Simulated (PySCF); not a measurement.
# CdGe (triplet): edits of the settings, part 2 of 3

PySCF 2.14.0; each run moves one setting of the base script, with the edits that it forces.

## (4) Charge -1 (quartet)

Edit 2 changes charge: 0 → -1; spin (2S): 2 → 3.

File input.py:

```python
from pyscf import gto, dft
from pyscf.geomopt.geometric_solver import optimize

mol = gto.M(
    atom='Cd 0 0 0; Ge 0 0 2.56',
    basis='lanl2dz',
    ecp={'Cd': 'lanl2dz', 'Ge': 'lanl2dz'},
    charge=-1,
    spin=3,
    symmetry=True,
    verbose=4,
)
mf = dft.UKS(mol, xc='b3lyp')
mf.kernel()
g = mf.nuc_grad_method()
g.grid_response = True
mol_eq = optimize(g.as_scanner(), maxsteps=30)
print('optimised geometry (angstrom)')
print(mol_eq.tostring('raw'))
print('orbital energies (hartree):', [e[max(0, n-3):n+3].round(4) for e, n in zip(mf.mo_energy, mol.nelec)])
```

Launch:

```console
OMP_NUM_THREADS=1 python input.py
```

Standard output:

```text
[lines on the frontier levels of each cycle are left out]
PySCF version 2.14.0

[INPUT] verbose = 4
[INPUT] num. atoms = 2
[INPUT] num. electrons = 17
[INPUT] charge = -1
[INPUT] spin (= nelec alpha-beta = 2S) = 3
[INPUT] symmetry True subgroup None
[INPUT] Mole.unit = angstrom
[INPUT] Symbol           X                Y                Z      unit          X                Y                Z       unit  Magmom
[INPUT]  1 Cd     0.000000000000   0.000000000000   0.000000000000 AA    0.000000000000   0.000000000000   0.000000000000 Bohr   0.0
[INPUT]  2 Ge     0.000000000000   0.000000000000   2.560000000000 AA    0.000000000000   0.000000000000   4.837698878887 Bohr   0.0

nuclear repulsion = 9.92207270475
point group symmetry = Coov
symmetry origin: [0.         0.         1.93507955]
symmetry axis x: [1. 0. 0.]
symmetry axis y: [0. 1. 0.]
symmetry axis z: [0. 0. 1.]
num. orbitals of irrep A1 = 10
num. orbitals of irrep E1x = 6
num. orbitals of irrep E1y = 6
num. orbitals of irrep E2x = 2
num. orbitals of irrep E2y = 2
number of shells = 10
number of NR pGTOs = 44
number of NR cGTOs = 26
basis = lanl2dz
ecp = {'Cd': 'lanl2dz', 'Ge': 'lanl2dz'}

******** <class 'pyscf.dft.uks_symm.SymAdaptedUKS'> ********
method = SymAdaptedUKS
initial guess = minao
damping factor = 0
level_shift factor = 0
DIIS = <class 'pyscf.scf.diis.CDIIS'>
diis_start_cycle = 1
diis_space = 8
diis_damp = 0
SCF conv_tol = 1e-09
SCF conv_tol_grad = None
SCF max_cycles = 50
direct_scf = True
direct_scf_tol = 1e-13
number electrons alpha = 10  beta = 7
XC library pyscf.dft.libxc version 7.0.0
    S. Lehtola, C. Steigemann, M. J.T. Oliveira, and M. A.L. Marques.,  SoftwareX 7, 1–5 (2018)
XC functionals = b3lyp
    P. J. Stephens, F. J. Devlin, C. F. Chabalowski, and M. J. Frisch.,  J. Phys. Chem. 98, 11623 (1994)
radial grids:
    Treutler-Ahlrichs [JCP 102, 346 (1995); DOI:10.1063/1.469408] (M4) radial grids

becke partition: Becke, JCP 88, 2547 (1988); DOI:10.1063/1.454033
pruning grids: <function nwchem_prune>
grids dens level: 3
symmetrized grids: True
atomic radii adjust function: <function treutler_atomic_radii_adjust>
small_rho_cutoff = 0
Freeze 0 electrons in irreps []
    17 free electrons in irreps A1 E1x E1y E2x E2y
Set gradient conv threshold to 3.16228e-05
tot grids = 43032
init E= -38.0274508420525

cycle= 1 E= -51.3365983830301  delta_E= -13.3  |g|= 0.985  |ddm|= 3.06
cycle= 2 E= -51.6180212625155  delta_E= -0.281  |g|= 0.511  |ddm|= 1.74
cycle= 3 E= -51.8014009707955  delta_E= -0.183  |g|= 0.0823  |ddm|= 0.929
cycle= 4 E= -51.8114529759639  delta_E= -0.0101  |g|= 0.0287  |ddm|= 0.272
cycle= 5 E= -51.8129141372808  delta_E= -0.00146  |g|= 0.00316  |ddm|= 0.0934
cycle= 6 E= -51.8129475328596  delta_E= -3.34e-05  |g|= 0.00104  |ddm|= 0.014
cycle= 7 E= -51.8129515679054  delta_E= -4.04e-06  |g|= 0.000193  |ddm|= 0.00601
cycle= 8 E= -51.8129517779422  delta_E= -2.1e-07  |g|= 3.61e-05  |ddm|= 0.0017
cycle= 9 E= -51.812951782919  delta_E= -4.98e-09  |g|= 1.15e-05  |ddm|= 0.000307
cycle= 10 E= -51.8129517832363  delta_E= -3.17e-10  |g|= 1.16e-06  |ddm|= 8.56e-05
Extra cycle  E= -51.8129517832389  delta_E= -2.59e-12  |g|= 8.57e-07  |ddm|= 9.5e-06
converged SCF energy = -51.8129517832389  <S^2> = 3.7530967  2S+1 = 4.001548
Create scanner for <class 'pyscf.grad.uks.Gradients'>
Create scanner for <class 'pyscf.dft.uks_symm.SymAdaptedUKS'>
input.py

Current date and time:

#|     Arguments passed to driver run_optimizer():      |#
logIni                    <dir>
maxiter                   30
----------------------------------------------------------
Custom engine selected.
Bonds will be generated from interatomic distances less than 1.20 times sum of covalent radii
6 internal coordinates being used (instead of 6 Cartesians)
Internal coordinate system (atoms numbered from 1):
Distance 1-2
Translation-X 1-2
Translation-Y 1-2
Translation-Z 1-2
Rotation-A 1-2
Rotation-B 1-2
Rotation-C 1-2
> ===== Optimization Info: ====
> Job type: Energy minimization
> Maximum number of optimization cycles: 30
> Initial / maximum trust radius (Angstrom): 0.100 / 0.300
> Convergence Criteria:
> Will converge when all 5 criteria are reached:
>  |Delta-E| < 1.00e-06
>  RMS-Grad  < 3.00e-04
>  Max-Grad  < 4.50e-04
>  RMS-Disp  < 1.20e-03
>  Max-Disp  < 1.80e-03
> === End Optimization Info ===

Geometry optimization cycle 1
Cartesian coordinates (Angstrom)
 Atom        New coordinates             dX        dY        dZ
  Cd   0.000000   0.000000   0.000000    0.000000  0.000000  0.000000
  Ge   0.000000   0.000000   2.560000    0.000000  0.000000  0.000000

WARN: Mole.unit (angstrom) is changed to Bohr

New geometry
   1 Cd     0.000000000000   0.000000000000   0.000000000000 AA    0.000000000000   0.000000000000   0.000000000000 Bohr
   2 Ge     0.000000000000   0.000000000000   2.560000000000 AA    0.000000000000   0.000000000000   4.837698878887 Bohr

******** <class 'pyscf.scf.hf.SymAdaptedUKS_Scanner'> ********
method = SymAdaptedUKS_Scanner
initial guess = minao
damping factor = 0
level_shift factor = 0
DIIS = <class 'pyscf.scf.diis.CDIIS'>
diis_start_cycle = 1
diis_space = 8
diis_damp = 0
SCF conv_tol = 1e-09
SCF conv_tol_grad = None
SCF max_cycles = 50
direct_scf = True
direct_scf_tol = 1e-13
number electrons alpha = 10  beta = 7
XC library pyscf.dft.libxc version 7.0.0
    S. Lehtola, C. Steigemann, M. J.T. Oliveira, and M. A.L. Marques.,  SoftwareX 7, 1–5 (2018)
XC functionals = b3lyp
    P. J. Stephens, F. J. Devlin, C. F. Chabalowski, and M. J. Frisch.,  J. Phys. Chem. 98, 11623 (1994)
radial grids:
    Treutler-Ahlrichs [JCP 102, 346 (1995); DOI:10.1063/1.469408] (M4) radial grids

becke partition: Becke, JCP 88, 2547 (1988); DOI:10.1063/1.454033
pruning grids: <function nwchem_prune>
grids dens level: 3
symmetrized grids: True
atomic radii adjust function: <function treutler_atomic_radii_adjust>
small_rho_cutoff = 0
Freeze 0 electrons in irreps []
    17 free electrons in irreps A1 E1x E1y E2x E2y
Set gradient conv threshold to 3.16228e-05
tot grids = 43032
init E= -51.8129517832389
cycle= 1 E= -51.8129517832383  delta_E= 6.68e-13  |g|= 1.2e-06  |ddm|= 4.62e-06
Extra cycle  E= -51.8129517832365  delta_E= 1.78e-12  |g|= 1.54e-06  |ddm|= 7.51e-06
converged SCF energy = -51.8129517832365  <S^2> = 3.7530966  2S+1 = 4.001548

******** <class 'pyscf.grad.rhf.Gradients_Scanner'> for <class 'pyscf.scf.hf.SymAdaptedUKS_Scanner'> ********
unit = Eh/Bohr
grid_response = True
--------------- SymAdaptedUKS_Scanner gradients ---------------
         x                y                z
0 Cd     0.0000000000     0.0000000000     0.0357120960
1 Ge     0.0000000000     0.0000000000    -0.0357120960
----------------------------------------------
cycle 1: E = -51.8129517832  dE = -51.813  norm(grad) = 0.0505045
Step    0 : Gradient = 3.571e-02/3.571e-02 (rms/max) Energy = -51.8129517832
Hessian Eigenvalues: 5.00000e-02 5.00000e-02 5.00000e-02 ... 5.00000e-02 5.00000e-02 8.16115e-02

Geometry optimization cycle 2
Cartesian coordinates (Angstrom)
 Atom        New coordinates             dX        dY        dZ
  Cd   0.000000   0.000000  -0.100000    0.000000  0.000000 -0.100000
  Ge   0.000000   0.000000   2.660000    0.000000  0.000000  0.100000
New geometry
   1 Cd     0.000000000000   0.000000000000  -0.100000000003 AA    0.000000000000   0.000000000000  -0.188972612463 Bohr
   2 Ge     0.000000000000   0.000000000000   2.660000000003 AA    0.000000000000   0.000000000000   5.026671491349 Bohr

******** <class 'pyscf.scf.hf.SymAdaptedUKS_Scanner'> ********
method = SymAdaptedUKS_Scanner
initial guess = minao
damping factor = 0
level_shift factor = 0
DIIS = <class 'pyscf.scf.diis.CDIIS'>
diis_start_cycle = 1
diis_space = 8
diis_damp = 0
SCF conv_tol = 1e-09
SCF conv_tol_grad = None
SCF max_cycles = 50
direct_scf = True
direct_scf_tol = 1e-13
number electrons alpha = 10  beta = 7
XC library pyscf.dft.libxc version 7.0.0
    S. Lehtola, C. Steigemann, M. J.T. Oliveira, and M. A.L. Marques.,  SoftwareX 7, 1–5 (2018)
XC functionals = b3lyp
    P. J. Stephens, F. J. Devlin, C. F. Chabalowski, and M. J. Frisch.,  J. Phys. Chem. 98, 11623 (1994)
radial grids:
    Treutler-Ahlrichs [JCP 102, 346 (1995); DOI:10.1063/1.469408] (M4) radial grids

becke partition: Becke, JCP 88, 2547 (1988); DOI:10.1063/1.454033
pruning grids: <function nwchem_prune>
grids dens level: 3
symmetrized grids: True
atomic radii adjust function: <function treutler_atomic_radii_adjust>
small_rho_cutoff = 0
Freeze 0 electrons in irreps []
    17 free electrons in irreps A1 E1x E1y E2x E2y
Set gradient conv threshold to 3.16228e-05
tot grids = 43032
init E= -51.804507958206
cycle= 1 E= -51.8214896778111  delta_E= -0.017  |g|= 0.0153  |ddm|= 0.119
cycle= 2 E= -51.8215340696956  delta_E= -4.44e-05  |g|= 0.0146  |ddm|= 0.07
cycle= 3 E= -51.8218546795957  delta_E= -0.000321  |g|= 0.00269  |ddm|= 0.0421
cycle= 4 E= -51.8218676020239  delta_E= -1.29e-05  |g|= 0.00076  |ddm|= 0.00737
cycle= 5 E= -51.8218694137226  delta_E= -1.81e-06  |g|= 0.000215  |ddm|= 0.0038
cycle= 6 E= -51.8218695589701  delta_E= -1.45e-07  |g|= 2.7e-05  |ddm|= 0.00129
cycle= 7 E= -51.8218695617735  delta_E= -2.8e-09  |g|= 4.5e-06  |ddm|= 0.000211
cycle= 8 E= -51.8218695618212  delta_E= -4.77e-11  |g|= 1.99e-06  |ddm|= 2.5e-05
Extra cycle  E= -51.8218695618234  delta_E= -2.17e-12  |g|= 1.56e-06  |ddm|= 1.04e-05
converged SCF energy = -51.8218695618234  <S^2> = 3.7536199  2S+1 = 4.0018095

******** <class 'pyscf.grad.rhf.Gradients_Scanner'> for <class 'pyscf.scf.hf.SymAdaptedUKS_Scanner'> ********
unit = Eh/Bohr
grid_response = True
--------------- SymAdaptedUKS_Scanner gradients ---------------
         x                y                z
0 Cd     0.0000000000     0.0000000000     0.0139685128
1 Ge     0.0000000000     0.0000000000    -0.0139685128
----------------------------------------------
[... 79 lines left out ...]
method = SymAdaptedUKS_Scanner
initial guess = minao
damping factor = 0
level_shift factor = 0
DIIS = <class 'pyscf.scf.diis.CDIIS'>
diis_start_cycle = 1
diis_space = 8
diis_damp = 0
SCF conv_tol = 1e-09
SCF conv_tol_grad = None
SCF max_cycles = 50
direct_scf = True
direct_scf_tol = 1e-13
number electrons alpha = 10  beta = 7
XC library pyscf.dft.libxc version 7.0.0
    S. Lehtola, C. Steigemann, M. J.T. Oliveira, and M. A.L. Marques.,  SoftwareX 7, 1–5 (2018)
XC functionals = b3lyp
    P. J. Stephens, F. J. Devlin, C. F. Chabalowski, and M. J. Frisch.,  J. Phys. Chem. 98, 11623 (1994)
radial grids:
    Treutler-Ahlrichs [JCP 102, 346 (1995); DOI:10.1063/1.469408] (M4) radial grids

becke partition: Becke, JCP 88, 2547 (1988); DOI:10.1063/1.454033
pruning grids: <function nwchem_prune>
grids dens level: 3
symmetrized grids: True
atomic radii adjust function: <function treutler_atomic_radii_adjust>
small_rho_cutoff = 0
Freeze 0 electrons in irreps []
    17 free electrons in irreps A1 E1x E1y E2x E2y
Set gradient conv threshold to 3.16228e-05
tot grids = 43032
init E= -51.8192679771311
cycle= 1 E= -51.8249707737504  delta_E= -0.0057  |g|= 0.00695  |ddm|= 0.0478
cycle= 2 E= -51.8249804658191  delta_E= -9.69e-06  |g|= 0.00675  |ddm|= 0.0331
cycle= 3 E= -51.8250560133295  delta_E= -7.55e-05  |g|= 0.000931  |ddm|= 0.0192
cycle= 4 E= -51.825057660854  delta_E= -1.65e-06  |g|= 0.000307  |ddm|= 0.00254
cycle= 5 E= -51.8250579631089  delta_E= -3.02e-07  |g|= 7.99e-05  |ddm|= 0.00152
cycle= 6 E= -51.825057980121  delta_E= -1.7e-08  |g|= 1.47e-05  |ddm|= 0.000422
alp
[...]
cycle= 7 E= -51.8252043022453  delta_E= -1.81e-10  |g|= 1.54e-06  |ddm|= 4.26e-05
Extra cycle  E= -51.8252043022501  delta_E= -4.73e-12  |g|= 7.87e-07  |ddm|= 6.86e-06
converged SCF energy = -51.8252043022501  <S^2> = 3.753645  2S+1 = 4.0018221

******** <class 'pyscf.grad.rhf.Gradients_Scanner'> for <class 'pyscf.scf.hf.SymAdaptedUKS_Scanner'> ********
unit = Eh/Bohr
grid_response = True
--------------- SymAdaptedUKS_Scanner gradients ---------------
         x                y                z
0 Cd     0.0000000000     0.0000000000     0.0005906836
1 Ge     0.0000000000     0.0000000000    -0.0005906836
----------------------------------------------
cycle 5: E = -51.8252043023  dE = -0.000146321  norm(grad) = 0.000835353
Step    4 : Displace = 2.833e-02/2.833e-02 (rms/max) Trust = 2.828e-01 (+) Grad = 5.907e-04/5.907e-04 (rms/max) E (change) = -51.8252043023 (-1.463e-04) Quality = 1.240
Hessian Eigenvalues: 1.50618e-02 5.00000e-02 5.00000e-02 ... 5.00000e-02 5.00000e-02 5.00000e-02

Geometry optimization cycle 6
Cartesian coordinates (Angstrom)
 Atom        New coordinates             dX        dY        dZ
  Cd   0.000000   0.000000  -0.255036    0.000000  0.000000 -0.010376
  Ge   0.000000   0.000000   2.815036    0.000000  0.000000  0.010376
New geometry
   1 Cd     0.000000000000   0.000000000000  -0.255035518234 AA    0.000000000000   0.000000000000  -0.481947281499 Bohr
   2 Ge     0.000000000000   0.000000000000   2.815035518234 AA    0.000000000000   0.000000000000   5.319646160386 Bohr

******** <class 'pyscf.scf.hf.SymAdaptedUKS_Scanner'> ********
method = SymAdaptedUKS_Scanner
initial guess = minao
damping factor = 0
level_shift factor = 0
DIIS = <class 'pyscf.scf.diis.CDIIS'>
diis_start_cycle = 1
diis_space = 8
diis_damp = 0
SCF conv_tol = 1e-09
SCF conv_tol_grad = None
SCF max_cycles = 50
direct_scf = True
direct_scf_tol = 1e-13
number electrons alpha = 10  beta = 7
XC library pyscf.dft.libxc version 7.0.0
    S. Lehtola, C. Steigemann, M. J.T. Oliveira, and M. A.L. Marques.,  SoftwareX 7, 1–5 (2018)
XC functionals = b3lyp
    P. J. Stephens, F. J. Devlin, C. F. Chabalowski, and M. J. Frisch.,  J. Phys. Chem. 98, 11623 (1994)
radial grids:
    Treutler-Ahlrichs [JCP 102, 346 (1995); DOI:10.1063/1.469408] (M4) radial grids

becke partition: Becke, JCP 88, 2547 (1988); DOI:10.1063/1.454033
pruning grids: <function nwchem_prune>
grids dens level: 3
symmetrized grids: True
atomic radii adjust function: <function treutler_atomic_radii_adjust>
small_rho_cutoff = 0
Freeze 0 electrons in irreps []
    17 free electrons in irreps A1 E1x E1y E2x E2y
Set gradient conv threshold to 3.16228e-05
tot grids = 43032
init E= -51.8242733290962
cycle= 1 E= -51.8252141353379  delta_E= -0.000941  |g|= 0.00132  |ddm|= 0.00858
cycle= 2 E= -51.8252144595247  delta_E= -3.24e-07  |g|= 0.00129  |ddm|= 0.00639
cycle= 3 E= -51.8252172930247  delta_E= -2.83e-06  |g|= 0.000155  |ddm|= 0.00363
cycle= 4 E= -51.8252173387475  delta_E= -4.57e-08  |g|= 5.36e-05  |ddm|= 0.000421
cycle= 5 E= -51.8252173478451  delta_E= -9.1e-09  |g|= 1.34e-05  |ddm|= 0.000259
cycle= 6 E= -51.8252173483235  delta_E= -4.78e-10  |g|= 2.93e-06  |ddm|= 7.07e-05
Extra cycle  E= -51.825217348339  delta_E= -1.55e-11  |g|= 1.91e-06  |ddm|= 1.25e-05
converged SCF energy = -51.825217348339  <S^2> = 3.7536132  2S+1 = 4.0018062

******** <class 'pyscf.grad.rhf.Gradients_Scanner'> for <class 'pyscf.scf.hf.SymAdaptedUKS_Scanner'> ********
unit = Eh/Bohr
grid_response = True
--------------- SymAdaptedUKS_Scanner gradients ---------------
         x                y                z
0 Cd     0.0000000000     0.0000000000     0.0000835299
1 Ge     0.0000000000     0.0000000000    -0.0000835299
----------------------------------------------
cycle 6: E = -51.8252173483  dE = -1.30461e-05  norm(grad) = 0.000118129
Step    5 : Displace = 1.038e-02/1.038e-02 (rms/max) Trust = 3.000e-01 (+) Grad = 8.353e-05/8.353e-05 (rms/max) E (change) = -51.8252173483 (-1.305e-05) Quality = 1.126
Hessian Eigenvalues: 1.29319e-02 5.00000e-02 5.00000e-02 ... 5.00000e-02 5.00000e-02 5.00000e-02

Geometry optimization cycle 7
Cartesian coordinates (Angstrom)
 Atom        New coordinates             dX        dY        dZ
  Cd   0.000000   0.000000  -0.256745    0.000000  0.000000 -0.001709
  Ge   0.000000   0.000000   2.816745    0.000000  0.000000  0.001709
New geometry
   1 Cd     0.000000000000   0.000000000000  -0.256744552161 AA    0.000000000000   0.000000000000  -0.485176887558 Bohr
   2 Ge     0.000000000000   0.000000000000   2.816744552161 AA    0.000000000000   0.000000000000   5.322875766445 Bohr

******** <class 'pyscf.scf.hf.SymAdaptedUKS_Scanner'> ********
method = SymAdaptedUKS_Scanner
initial guess = minao
damping factor = 0
level_shift factor = 0
DIIS = <class 'pyscf.scf.diis.CDIIS'>
diis_start_cycle = 1
diis_space = 8
diis_damp = 0
SCF conv_tol = 1e-09
SCF conv_tol_grad = None
SCF max_cycles = 50
direct_scf = True
direct_scf_tol = 1e-13
number electrons alpha = 10  beta = 7
XC library pyscf.dft.libxc version 7.0.0
    S. Lehtola, C. Steigemann, M. J.T. Oliveira, and M. A.L. Marques.,  SoftwareX 7, 1–5 (2018)
XC functionals = b3lyp
    P. J. Stephens, F. J. Devlin, C. F. Chabalowski, and M. J. Frisch.,  J. Phys. Chem. 98, 11623 (1994)
radial grids:
    Treutler-Ahlrichs [JCP 102, 346 (1995); DOI:10.1063/1.469408] (M4) radial grids

becke partition: Becke, JCP 88, 2547 (1988); DOI:10.1063/1.454033
pruning grids: <function nwchem_prune>
grids dens level: 3
symmetrized grids: True
atomic radii adjust function: <function treutler_atomic_radii_adjust>
small_rho_cutoff = 0
Freeze 0 electrons in irreps []
    17 free electrons in irreps A1 E1x E1y E2x E2y
Set gradient conv threshold to 3.16228e-05
tot grids = 43032
init E= -51.8250655736673
cycle= 1 E= -51.8252175365168  delta_E= -0.000152  |g|= 0.000217  |ddm|= 0.0014
cycle= 2 E= -51.8252175446764  delta_E= -8.16e-09  |g|= 0.000213  |ddm|= 0.00106
cycle= 3 E= -51.8252176227779  delta_E= -7.81e-08  |g|= 2.51e-05  |ddm|= 0.000601
cycle= 4 E= -51.8252176239763  delta_E= -1.2e-09  |g|= 8.83e-06  |ddm|= 6.81e-05
cycle= 5 E= -51.8252176242191  delta_E= -2.43e-10  |g|= 2.09e-06  |ddm|= 4.21e-05
Extra cycle  E= -51.825217624229  delta_E= -9.89e-12  |g|= 1.41e-06  |ddm|= 1.1e-05
converged SCF energy = -51.825217624229  <S^2> = 3.7536075  2S+1 = 4.0018033

******** <class 'pyscf.grad.rhf.Gradients_Scanner'> for <class 'pyscf.scf.hf.SymAdaptedUKS_Scanner'> ********
unit = Eh/Bohr
grid_response = True
--------------- SymAdaptedUKS_Scanner gradients ---------------
         x                y                z
0 Cd     0.0000000000     0.0000000000     0.0000040639
1 Ge     0.0000000000     0.0000000000    -0.0000040639
----------------------------------------------
cycle 7: E = -51.8252176242  dE = -2.7589e-07  norm(grad) = 5.74719e-06
Step    6 : Displace = 1.709e-03/1.709e-03 (rms/max) Trust = 3.000e-01 (=) Grad = 4.064e-06/4.064e-06 (rms/max) E (change) = -51.8252176242 (-2.759e-07) Quality = 1.023
Hessian Eigenvalues: 1.23027e-02 5.00000e-02 5.00000e-02 ... 5.00000e-02 5.00000e-02 5.00000e-02

Geometry optimization cycle 8
Cartesian coordinates (Angstrom)
 Atom        New coordinates             dX        dY        dZ
  Cd   0.000000   0.000000  -0.256832    0.000000  0.000000 -0.000087
  Ge   0.000000   0.000000   2.816832    0.000000  0.000000  0.000087
New geometry
   1 Cd     0.000000000000   0.000000000000  -0.256831951827 AA    0.000000000000   0.000000000000  -0.485342048990 Bohr
   2 Ge     0.000000000000   0.000000000000   2.816831951827 AA    0.000000000000   0.000000000000   5.323040927876 Bohr

******** <class 'pyscf.scf.hf.SymAdaptedUKS_Scanner'> ********
method = SymAdaptedUKS_Scanner
initial guess = minao
damping factor = 0
level_shift factor = 0
DIIS = <class 'pyscf.scf.diis.CDIIS'>
diis_start_cycle = 1
diis_space = 8
diis_damp = 0
SCF conv_tol = 1e-09
SCF conv_tol_grad = None
SCF max_cycles = 50
direct_scf = True
direct_scf_tol = 1e-13
number electrons alpha = 10  beta = 7
XC library pyscf.dft.libxc version 7.0.0
    S. Lehtola, C. Steigemann, M. J.T. Oliveira, and M. A.L. Marques.,  SoftwareX 7, 1–5 (2018)
XC functionals = b3lyp
    P. J. Stephens, F. J. Devlin, C. F. Chabalowski, and M. J. Frisch.,  J. Phys. Chem. 98, 11623 (1994)
radial grids:
    Treutler-Ahlrichs [JCP 102, 346 (1995); DOI:10.1063/1.469408] (M4) radial grids

becke partition: Becke, JCP 88, 2547 (1988); DOI:10.1063/1.454033
pruning grids: <function nwchem_prune>
grids dens level: 3
symmetrized grids: True
atomic radii adjust function: <function treutler_atomic_radii_adjust>
small_rho_cutoff = 0
Freeze 0 electrons in irreps []
    17 free electrons in irreps A1 E1x E1y E2x E2y
Set gradient conv threshold to 3.16228e-05
tot grids = 43032
init E= -51.8252098757231
cycle= 1 E= -51.8252176243494  delta_E= -7.75e-06  |g|= 1.04e-05  |ddm|= 7.12e-05
cycle= 2 E= -51.8252176243848  delta_E= -3.54e-11  |g|= 9.93e-06  |ddm|= 4.92e-05
Extra cycle  E= -51.8252176243523  delta_E= 3.25e-11  |g|= 1.04e-05  |ddm|= 5.5e-05
converged SCF energy = -51.8252176243523  <S^2> = 3.753607  2S+1 = 4.0018031

******** <class 'pyscf.grad.rhf.Gradients_Scanner'> for <class 'pyscf.scf.hf.SymAdaptedUKS_Scanner'> ********
unit = Eh/Bohr
grid_response = True
--------------- SymAdaptedUKS_Scanner gradients ---------------
         x                y                z
0 Cd     0.0000000000     0.0000000000     0.0000010815
1 Ge     0.0000000000     0.0000000000    -0.0000010815
----------------------------------------------
cycle 8: E = -51.8252176244  dE = -1.23357e-10  norm(grad) = 1.52953e-06
Step    7 : Displace = 8.740e-05/8.740e-05 (rms/max) Trust = 3.000e-01 (=) Grad = 1.082e-06/1.082e-06 (rms/max) E (change) = -51.8252176244 (-1.234e-10) Quality = 0.184
Hessian Eigenvalues: 1.23027e-02 5.00000e-02 5.00000e-02 ... 5.00000e-02 5.00000e-02 5.00000e-02
Converged! =D

    #| If this code has benefited your research, please support us by citing: |#
    #| Wang, L.-P.; Song, C.C. (2016) "Geometry optimization made simple with |#
    #| translation and rotation coordinates", J. Chem, Phys. 144, 214108.     |#
    #|                                     |#
optimised geometry (angstrom)
Cd          0.00000000        0.00000000       -0.25683195
Ge          0.00000000        0.00000000        2.81683195
orbital energies (hartree): [array([0.0064, 0.0064, 0.0383, 0.1378, 0.1378, 0.182 ]), array([-0.4238, -0.1985, -0.0335,  0.0937,  0.0937,  0.1122])]
```

Wall time 25 s (1 thread of Intel Xeon Platinum 8488C, shared host).

This run: at the starting geometry E(SCF) = -51.812952 Eh (-0.9526 eV from the base), 10 cycles, ⟨S²⟩ = 3.753, optimised bond 3.074 Å in 8 steps; the optimisation lowers the energy by 0.334 eV.

Relaxation path:

```
step  energy from step 1 (hartree)
   1                      0.000000
   2                     -0.008918
   3                     -0.011300
   4                     -0.012106
   5                     -0.012253
   6                     -0.012266
   7                     -0.012266
   8                     -0.012266
```

The bond:

```
   bond  before (Å)  after (Å)  change (Å)
Cd1–Ge2       2.560      3.074      +0.514
```

(Part 2 of 3 ends here.)
